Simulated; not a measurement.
# CsSrF3 (Pm-3m): convergence test of the k-point mesh

How fine a k-point mesh does CsSrF3 (Pm-3m) need? Aim: a convergence test of the k-point mesh, for CsSrF3 (Pm-3m), run from a script.

All numbers are computed with an electronic-structure code through its Python package. Level of theory: DFT PBEsol, plane waves, PAW.

## (1) The structure

The structure is cubic, space group Pm-3m (No. 221). The conventional cell has a = 4.763 Å, b = 4.763 Å, c = 4.763 Å, α = 90.00°, β = 90.00°, γ = 90.00°. Around Cs (site symmetry m-3m) lie 12 F at 3.37 Å. Around Sr (site symmetry m-3m) lie 6 F at 2.38 Å. F (site symmetry 4/mmm) is surrounded by 2 Sr at 2.38 Å and 4 Cs at 3.37 Å.

No structure file is read: the coordinates are typed or built in the script.

## (2) The script

Contents of kconv_cssrf3.py:

```python
# -*- coding: utf-8 -*-
"""k-point test for CsSrF3."""

import dft as az
import matplotlib.pyplot as plt

SMEARING = "Marzari-Vanderbilt"
WIDTH_EV = 0.01
ECUT = 450
FUNCTIONAL = "pbesol"

structure = (
    az.Lattice.from_parameters(4.763247, 4.763247, 4.763247, alpha=90.0, beta=90.0, gamma=90.0)
    .atom("Cs", [0.0, 0.0, 0.0])
    .atom("Sr", [0.5, 0.5, 0.5])
    .atom("F", [0.0, 0.5, 0.5])
    .atom("F", [0.5, 0.0, 0.5])
    .atom("F", [0.5, 0.5, 0.0])
)

model = (
    structure.calculation()
    .occupations(SMEARING, width=WIDTH_EV)
    .basis(ECUT)
    .functional(FUNCTIONAL)
)

rows = []
for value in [(2, 2, 2), (3, 3, 3), (4, 4, 4), (5, 5, 5), (6, 6, 6)]:
    summary = model.kpoints(mesh=value).run(threads=1, pin="off").report
    rows.append((value, summary["free_energy_ev"] / len(summary["lattice"]["sites"]), summary["n_iterations"], summary["n_kpoints"]))

print("        mesh   F/atom (eV)    iterations      k-points")
for row in rows:
    print(f"{str(row[0]):>12s}  {row[1]:12.5f}  {row[2]:12d}  {row[3]:12d}")

# the last row is the reference
for row in rows[:-1]:
    shift = 1000 * (row[1] - rows[-1][1])
    print(f"{row[0]}: {shift:+.2f} meV/atom" + ("  (within 5 meV)" if abs(shift) < 5 else ""))
plt.figure(figsize=(4.5, 3))
plt.plot([str(row[0]) for row in rows], [1000 * (row[1] - rows[-1][1]) for row in rows], "o-")
plt.xlabel("mesh")
plt.ylabel("F - F(last) (meV/atom)")
plt.tight_layout()
plt.savefig("kconv.png", dpi=100)
```

## (3) What the engine is handed

The package turns the script's settings into the engine's input (first run):

```yaml
crystal:
  lattice:
    a: 4.763247
    b: 4.763247
    c: 4.763247
    alpha: 90.0
    beta: 90.0
    gamma: 90.0
  atoms:
    - { symbol: Cs, position: [0.0, 0.0, 0.0] }
    - { symbol: Sr, position: [0.5, 0.5, 0.5] }
    - { symbol: F, position: [0.0, 0.5, 0.5] }
    - { symbol: F, position: [0.5, 0.0, 0.5] }
    - { symbol: F, position: [0.5, 0.5, 0.0] }
basis:
  ecutwfc: 450.0
kpoints:
  mp_grid:
    grid: [2, 2, 2]
hamiltonian:
  xc: pbesol
scf:
  occupations:
    method: cold
    width: 0.01
```

## (4) Running it

The run is started by

```
> python kconv_cssrf3.py
```

Standard output:

```text
        mesh   F/atom (eV)    iterations      k-points
   (2, 2, 2)   -2297.59159             6             4
   (3, 3, 3)   -2297.60666             7             4
   (4, 4, 4)   -2297.60738             6            10
   (5, 5, 5)   -2297.60740             6            10
   (6, 6, 6)   -2297.60741             6            20
(2, 2, 2): +15.83 meV/atom
(3, 3, 3): +0.76 meV/atom  (within 5 meV)
(4, 4, 4): +0.04 meV/atom  (within 5 meV)
(5, 5, 5): +0.02 meV/atom  (within 5 meV)
```

Wall time 8.1 s (1 thread of Arm Neoverse V2, shared host); peak memory 0.47 GiB.

## (5) Inputs of later runs

The engine's inputs for some of the other runs:

Run 2, against run 1:

```diff
@@ -19 +19 @@
-    grid: [2, 2, 2]
+    grid: [3, 3, 3]
```

Run 3, against run 1:

```diff
@@ -19 +19 @@
-    grid: [2, 2, 2]
+    grid: [4, 4, 4]
```

Run 4, against run 1:

```diff
@@ -19 +19 @@
-    grid: [2, 2, 2]
+    grid: [5, 5, 5]
```

## (6) The engine's runs

From the records of these 5 runs:

```tsv
run	k mesh	energy from run 5 (meV/atom)	SCF cycles	CPU time (s)
1	[2, 2, 2]	15.83	6	0.73
2	[3, 3, 3]	0.76	7	0.65
3	[4, 4, 4]	0.04	6	1.2
4	[5, 5, 5]	0.02	6	1.3
5	[6, 6, 6]	0.00	6	2.4
```

## (7) Outcome

```
                              quantity           value
                         runs compared               5
       last run but one, from the last  +0.02 meV/atom
within 5 meV/atom of the last run from       [3, 3, 3]
```

In words: From 3×3×3 on it stays within 5 meV an atom of the value at 6×6×6; the first row (2×2×2) is off by 15.8 meV and the last but one by 0.02 meV. The structure comes from a database of computed cells and needn't be a stable or known phase. Shifts are counted from the finest mesh, which is itself no proven limit.
